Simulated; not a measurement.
# C₂H₄F₂OSi: single points with varied inputs

Aim: run C₂H₄F₂OSi under a spread of inputs, and see what each costs and gives.

Method: the settings change from run to run; program: unnamed code, Gaussian basis.

## Step 1: The relaxed structure

An earlier PBE0-D4 in a triple-zeta def2 set relaxation fixed the geometry.

SMILES `F[SiH2]C1(F)CO1`, 10 atoms, charge 0, spin multiplicity 1.

Atoms are counted from 1 here; the program's logs count them from 0.

Bond lengths: F1–Si2 1.597 Å, Si2–C3 1.885 Å, Si2–H7 1.479 Å, Si2–H8 1.479 Å, C3–F4 1.369 Å, C3–C5 1.460 Å, C3–O6 1.388 Å, C5–O6 1.430 Å, C5–H9 1.086 Å, C5–H10 1.086 Å. Angles: F1–Si2–C3 106.3°, F1–Si2–H7 108.9°, F1–Si2–H8 109.2°, C3–Si2–H7 110.0°, C3–Si2–H8 110.3°, H7–Si2–H8 112.1°, Si2–C3–F4 112.0°, Si2–C3–C5 125.9°, Si2–C3–O6 118.2°, F4–C3–C5 116.5°, F4–C3–O6 113.8°, C5–C3–O6 60.2°, C3–C5–O6 57.4°, C3–C5–H9 117.1°, C3–C5–H10 120.9°, O6–C5–H9 114.6°, O6–C5–H10 115.5°, H9–C5–H10 117.1° and more.

As a file:

```xyz
10
charge 0, multiplicity 1
F    -1.13324   -0.99606    1.58627
Si    0.12652   -1.31199    0.65676
C     0.29566    0.15217   -0.51884
F     1.46717    0.11096   -1.22509
C    -0.31127    1.46796   -0.33978
O    -0.80597    0.51237   -1.28194
H     1.33271   -1.42012    1.50653
H    -0.13070   -2.55378   -0.10405
H     0.20393    2.31535   -0.78251
H    -0.96180    1.67195    0.50567
```

## Step 2: SPW92/ANO-RCC-VTZP

Options: density fitting with def2-universal-jkfit, finite nuclei.

Input file in.yaml:

```yaml
crystal:
  periodic: [false, false, false]
  atoms:
    - {symbol: F, position_ang: [-1.133244, -0.996061, 1.586270]}
    - {symbol: Si, position_ang: [0.126517, -1.311993, 0.656764]}
    - {symbol: C, position_ang: [0.295656, 0.152166, -0.518844]}
    - {symbol: F, position_ang: [1.467172, 0.110958, -1.225091]}
    - {symbol: C, position_ang: [-0.311272, 1.467965, -0.339783]}
    - {symbol: O, position_ang: [-0.805967, 0.512368, -1.281943]}
    - {symbol: H, position_ang: [1.332712, -1.420117, 1.506529]}
    - {symbol: H, position_ang: [-0.130705, -2.553777, -0.104055]}
    - {symbol: H, position_ang: [0.203933, 2.315345, -0.782515]}
    - {symbol: H, position_ang: [-0.961804, 1.671947, 0.505669]}
basis:
  gaussian: {orbitals: ANO-RCC-VTZP, fitting: {mean_field: def2-universal-jkfit}, nuclear_model: gaussian}
hamiltonian: {xc: {name: SPW92}}
output: {forces: true}
```

Started as:

```bash
> dft run in.yaml --threads 4 --pin off --events-out ev --progress --plain --max-ram 10444MiB
```

The program printed (excerpt; [...] marks lines left out):

```text
Functional definition: SPW92
  name "SPW92"
  cite "Dirac, Proc. Camb. Phil. Soc. 26, 376 (1930) doi:10.1017/S0305004100016108"
  cite "Slater, Phys. Rev. 81, 385 (1951) doi:10.1103/PhysRev.81.385"
  cite "Perdew & Wang, Phys. Rev. B 45, 13244 (1992) doi:10.1103/PhysRevB.45.13244"
[...]
581 factors; integrals over basis functions are off by at most 5.4e-1 eV
[...]
mean field -17425.66845341 eV, -640.3815041207 hartree, gradient 2.3e-5 eV, S^2 0.000000; 0 other end points of the search recorded, 0 dependent functions left out
[...]
reference -17425.66852152 eV, -640.3815066236 hartree; 28, 28 occupied and 212, 212 virtual orbitals, 581 factors
Total energy: -17425.66852152 eV, -640.3815066236 hartree
Relativity: scalar
Atom 0 at    -1.133244    -0.996061     1.586270 Å, force    -0.203179     0.083704     0.126046 eV/Å
Atom 1 at     0.126517    -1.311993     0.656764 Å, force     0.149541     0.219863    -0.272073 eV/Å
Atom 2 at     0.295656     0.152166    -0.518844 Å, force    -0.006833    -0.093979    -0.006565 eV/Å
Atom 3 at     1.467172     0.110958    -1.225091 Å, force    -0.065887    -0.015608     0.056591 eV/Å
Atom 4 at    -0.311272     1.467965    -0.339783 Å, force     0.017918    -0.233786    -0.048909 eV/Å
Atom 5 at    -0.805967     0.512368    -1.281943 Å, force     0.029385    -0.101567    -0.002531 eV/Å
Atom 6 at     1.332712    -1.420117     1.506529 Å, force     0.146828     0.002614     0.115722 eV/Å
Atom 7 at    -0.130705    -2.553777    -0.104055 Å, force    -0.053570    -0.146176    -0.105791 eV/Å
Atom 8 at     0.203933     2.315345    -0.782515 Å, force     0.193281     0.242464    -0.145703 eV/Å
Atom 9 at    -0.961804     1.671947     0.505669 Å, force    -0.207484     0.042469     0.283213 eV/Å
Dipole moment:     0.128221     0.108477     0.242256 e Å
```

Run time: 2.6 s. Hardware: 4 threads of Intel Xeon Platinum 8559C, shared host.

Largest force 0.380 eV/Å, dipole 1.42 D.

## Step 3: PBE/aug-pcseg-2

This run has atoms shaken by 0.15 Å, D4 dispersion.

Input file in.yaml:

```yaml
crystal:
  periodic: [false, false, false]
  atoms:
    - {symbol: F, position_ang: [-1.336856, -0.910507, 1.709592]}
    - {symbol: Si, position_ang: [0.134077, -1.310033, 0.624833]}
    - {symbol: C, position_ang: [0.167887, 0.260545, -0.416812]}
    - {symbol: F, position_ang: [1.450848, 0.117068, -1.123248]}
    - {symbol: C, position_ang: [-0.320457, 1.352290, -0.397819]}
    - {symbol: O, position_ang: [-0.883265, 0.671351, -1.174997]}
    - {symbol: H, position_ang: [1.199945, -1.535294, 1.620081]}
    - {symbol: H, position_ang: [0.072371, -2.351496, -0.110343]}
    - {symbol: H, position_ang: [0.326676, 2.342405, -0.543435]}
    - {symbol: H, position_ang: [-1.016950, 1.695456, 0.093094]}
basis:
  gaussian: {orbitals: aug-pcseg-2}
hamiltonian: {xc: {name: PBE}, dispersion: d4}
output: {forces: true}
```

Same command.

The program printed (excerpt; [...] marks lines left out):

```text
Functional definition: PBE
  name "PBE"
  cite "Perdew, Burke & Ernzerhof, Phys. Rev. Lett. 77, 3865 (1996) doi:10.1103/PhysRevLett.77.3865"
  parent pbe
[...]
1571 factors; their error is unknown
[...]
mean field -17481.99470164 eV, -642.4514555635 hartree, gradient 2.6e-5 eV, S^2 0.000000; 0 other end points of the search recorded, 0 dependent functions left out
[...]
reference -17481.99477103 eV, -642.4514581138 hartree; 28, 28 occupied and 344, 344 virtual orbitals, 1571 factors
Total energy: -17482.19620403 eV, -642.4588606400 hartree
Atom 0 at    -1.336856    -0.910507     1.709592 Å, force     2.731515    -1.115181    -2.269661 eV/Å
Atom 1 at     0.134077    -1.310033     0.624833 Å, force    -2.546645     5.689200     5.688071 eV/Å
Atom 2 at     0.167887     0.260545    -0.416812 Å, force     8.442969   -16.516839     0.350854 eV/Å
Atom 3 at     1.450848     0.117068    -1.123248 Å, force    -0.980460     0.189244     0.291107 eV/Å
Atom 4 at    -0.320457     1.352290    -0.397819 Å, force     5.119745    23.721966     6.164382 eV/Å
Atom 5 at    -0.883265     0.671351    -1.174997 Å, force    -5.992473   -10.159659   -13.772547 eV/Å
Atom 6 at     1.199945    -1.535294     1.620081 Å, force     0.268621     0.325068     0.061326 eV/Å
Atom 7 at     0.072371    -2.351496    -0.110343 Å, force    -0.808350    -4.841205    -3.470878 eV/Å
Atom 8 at     0.326676     2.342405    -0.543435 Å, force    -0.258051    -1.360909    -1.072687 eV/Å
Atom 9 at    -1.016950     1.695456     0.093094 Å, force    -5.976872     4.068316     8.030032 eV/Å
Dipole moment:     0.194554    -0.049425    -0.011763 e Å
```

It took 4.2 s on 4 threads of Intel Xeon Platinum 8559C, shared host; peak memory 0.69 GiB.

Largest force 25.039 eV/Å, dipole 0.97 D.

## Step 4: wB97X-V/aug-cc-pVDZ

Options: multiplicity 3, a point charge of 0.50 e beside it, high accuracy.

Input file in.yaml:

```yaml
crystal:
  periodic: [false, false, false]
  atoms:
    - {symbol: F, position_ang: [-1.133244, -0.996061, 1.586270]}
    - {symbol: Si, position_ang: [0.126517, -1.311993, 0.656764]}
    - {symbol: C, position_ang: [0.295656, 0.152166, -0.518844]}
    - {symbol: F, position_ang: [1.467172, 0.110958, -1.225091]}
    - {symbol: C, position_ang: [-0.311272, 1.467965, -0.339783]}
    - {symbol: O, position_ang: [-0.805967, 0.512368, -1.281943]}
    - {symbol: H, position_ang: [1.332712, -1.420117, 1.506529]}
    - {symbol: H, position_ang: [-0.130705, -2.553777, -0.104055]}
    - {symbol: H, position_ang: [0.203933, 2.315345, -0.782515]}
    - {symbol: H, position_ang: [-0.961804, 1.671947, 0.505669]}
basis:
  gaussian: {orbitals: aug-cc-pVDZ, point_charges: [{charge: 0.50, position_ang: [4.486, -0.051, 0.183]}]}
magnetization: {spin_polarized: true, initial_magnetization: 2}
hamiltonian: {xc: {name: wB97X-V}}
accuracy: high
output: {forces: true}
```

The command is unchanged.

The program printed (excerpt; [...] marks lines left out):

```text
Functional definition: wB97X-V
  name "wB97X-V"
  cite "Mardirossian & Head-Gordon, Phys. Chem. Chem. Phys. 16, 9904 (2014) doi:10.1039/C3CP54374A"
  cite "Becke, J. Chem. Phys. 107, 8554 (1997) doi:10.1063/1.475007"
  cite "Vydrov & Van Voorhis, J. Chem. Phys. 133, 244103 (2010) doi:10.1063/1.3521275"
[...]
      + integral(e_c_pw_opposite_spin*poly(b97_u_opposite, cos0, cos1)) + vv10(b, c)
3584 factors; integrals over basis functions are off by at most 3.4e-9 eV
657 factors; integrals over basis functions are off by at most 2.1e-9 eV
[...]
mean field -17487.59596970 eV, -642.6572983681 hartree, gradient 7.6e-8 eV, S^2 2.005270; 6 other end points of the search recorded, 0 dependent functions left out
[...]
reference -17487.59596990 eV, -642.6572983754 hartree; 29, 27 occupied and 149, 151 virtual orbitals, 3584 factors
Total energy: -17487.59596990 eV, -642.6572983754 hartree
Atom 0 at    -1.133244    -0.996061     1.586270 Å, force    -1.981008     0.829666     1.085826 eV/Å
Atom 1 at     0.126517    -1.311993     0.656764 Å, force     2.178373    -2.733554     0.681099 eV/Å
Atom 2 at     0.295656     0.152166    -0.518844 Å, force    -0.130123     0.064030    -1.536445 eV/Å
Atom 3 at     1.467172     0.110958    -1.225091 Å, force     0.024961     0.045797    -0.347012 eV/Å
Atom 4 at    -0.311272     1.467965    -0.339783 Å, force    -0.345153     1.680500     1.184514 eV/Å
Atom 5 at    -0.805967     0.512368    -1.281943 Å, force     0.991680    -0.585120    -0.671491 eV/Å
Atom 6 at     1.332712    -1.420117     1.506529 Å, force     0.011894     0.440456     0.119772 eV/Å
Atom 7 at    -0.130705    -2.553777    -0.104055 Å, force    -0.256755     0.174070    -0.445047 eV/Å
Atom 8 at     0.203933     2.315345    -0.782515 Å, force    -0.315659     0.413382    -0.472923 eV/Å
Atom 9 at    -0.961804     1.671947     0.505669 Å, force     0.091440    -0.230180     0.464122 eV/Å
Dipole moment:    -1.027149     0.829538    -0.065369 e Å
```

Wall time 2.4 min (4 threads of Intel Xeon Platinum 8559C, shared host); peak memory 2.1 GiB.

Largest force 3.561 eV/Å, dipole 6.35 D, ⟨S²⟩ 2.005.

## Step 5: r2SCAN0/6-31++G**

Set apart from the defaults: a point charge of 2.00 e beside it, D3(BJ) with three-body dispersion.

Changes to in.yaml since step 4:

```diff
@@ -14,6 +14,3 @@
 basis:
-  gaussian: {orbitals: aug-cc-pVDZ, point_charges: [{charge: 0.50, position_ang: [4.486, -0.051, 0.183]}]}
-magnetization: {spin_polarized: true, initial_magnetization: 2}
-hamiltonian: {xc: {name: wB97X-V}}
-accuracy: high
-output: {forces: true}
+  gaussian: {orbitals: "6-31++G**", point_charges: [{charge: 2.00, position_ang: [6.010, -0.804, 0.017]}]}
+hamiltonian: {xc: {name: r2SCAN0}, dispersion: d3bjatm}
```

Same command.

The program printed (excerpt; [...] marks lines left out):

```text
Functional definition: r2SCAN0
  name "r2SCAN0"
  cite "Bursch, Neugebauer, Ehlert & Grimme, J. Chem. Phys. 156, 134105 (2022) doi:10.1063/5.0086040"
  cite "Furness, Kaplan, Ning, Perdew & Sun, J. Phys. Chem. Lett. 11, 8208 (2020) doi:10.1021/acs.jpclett.0c02405"
  cite "Furness, Kaplan, Ning, Perdew & Sun, J. Phys. Chem. Lett. 11, 9248 (2020) doi:10.1021/acs.jpclett.0c03077"
  parent r2scan
[...]
1355 factors; their error is unknown
[...]
mean field -17491.25270662 eV, -642.7916809712 hartree, gradient 1.3e-5 eV, S^2 0.000000; 0 other end points of the search recorded, 0 dependent functions left out
reference -17491.25273622 eV, -642.7916820592 hartree; 28, 28 occupied and 114, 114 virtual orbitals, 1355 factors
Total energy: -17491.31283726 eV, -642.7938907315 hartree
```

It took 1.8 s on 4 threads of Intel Xeon Platinum 8559C, shared host.

## Step 6: RPBE/6-31G

Options: atoms shaken by 0.03 Å, a grid of angular degree 11.

Input file in.yaml:

```yaml
crystal:
  periodic: [false, false, false]
  atoms:
    - {symbol: F, position_ang: [-1.059319, -1.048210, 1.602470]}
    - {symbol: Si, position_ang: [0.178027, -1.317772, 0.688530]}
    - {symbol: C, position_ang: [0.274587, 0.126033, -0.529852]}
    - {symbol: F, position_ang: [1.450478, 0.098756, -1.214912]}
    - {symbol: C, position_ang: [-0.286378, 1.478348, -0.319076]}
    - {symbol: O, position_ang: [-0.829951, 0.434663, -1.316488]}
    - {symbol: H, position_ang: [1.288941, -1.414834, 1.536107]}
    - {symbol: H, position_ang: [-0.170435, -2.573903, -0.074421]}
    - {symbol: H, position_ang: [0.183063, 2.357213, -0.787566]}
    - {symbol: H, position_ang: [-0.965192, 1.678909, 0.492512]}
basis:
  gaussian: {orbitals: 6-31G, final_grid: {core_spheres: 5, valence_spheres: 4, degree: 11}}
hamiltonian: {xc: {name: RPBE}}
output: {forces: true}
```

Same command.

The program printed (excerpt; [...] marks lines left out):

```text
Functional definition: RPBE
  name "RPBE"
  cite "Hammer, Hansen & Nørskov, Phys. Rev. B 59, 7413 (1999) doi:10.1103/PhysRevB.59.7413"
  cite "Perdew, Burke & Ernzerhof, Phys. Rev. Lett. 77, 3865 (1996) doi:10.1103/PhysRevLett.77.3865"
[...]
747 factors; integrals over basis functions are off by at most 2.1e-4 eV
[...]
mean field -17491.07010256 eV, -642.7849703961 hartree, gradient 3.3e-5 eV, S^2 0.000000; 0 other end points of the search recorded, 0 dependent functions left out
[...]
reference -17491.07014159 eV, -642.7849718303 hartree; 28, 28 occupied and 38, 38 virtual orbitals, 747 factors
Total energy: -17491.07014159 eV, -642.7849718303 hartree
Atom 0 at    -1.059319    -1.048210     1.602470 Å, force    -4.969850     1.302277     3.759844 eV/Å
Atom 1 at     0.178027    -1.317772     0.688530 Å, force     2.244454    -1.637033    -4.105436 eV/Å
Atom 2 at     0.274587     0.126033    -0.529852 Å, force    -0.218679     0.014118     1.962232 eV/Å
Atom 3 at     1.450478     0.098756    -1.214912 Å, force     2.874019    -0.325667    -1.539357 eV/Å
Atom 4 at    -0.286378     1.478348    -0.319076 Å, force    -0.158674     0.521573    -0.346225 eV/Å
Atom 5 at    -0.829951     0.434663    -1.316488 Å, force    -1.812518     0.634380    -1.166489 eV/Å
Atom 6 at     1.288941    -1.414834     1.536107 Å, force     2.112975    -0.155410     1.110383 eV/Å
Atom 7 at    -0.170435    -2.573903    -0.074421 Å, force     0.335734    -0.080952    -0.185663 eV/Å
Atom 8 at     0.183063     2.357213    -0.787566 Å, force    -0.036493    -0.295054     0.069380 eV/Å
Atom 9 at    -0.965192     1.678909     0.492512 Å, force    -0.370967     0.021769     0.441330 eV/Å
Dipole moment:     0.299241     0.167169     0.255175 e Å
```

Run time: 0.45 s. Hardware: 4 threads of Intel Xeon Platinum 8559C, shared host.

Largest force 6.366 eV/Å, dipole 2.05 D.

(Continued in part 2 of 2.)
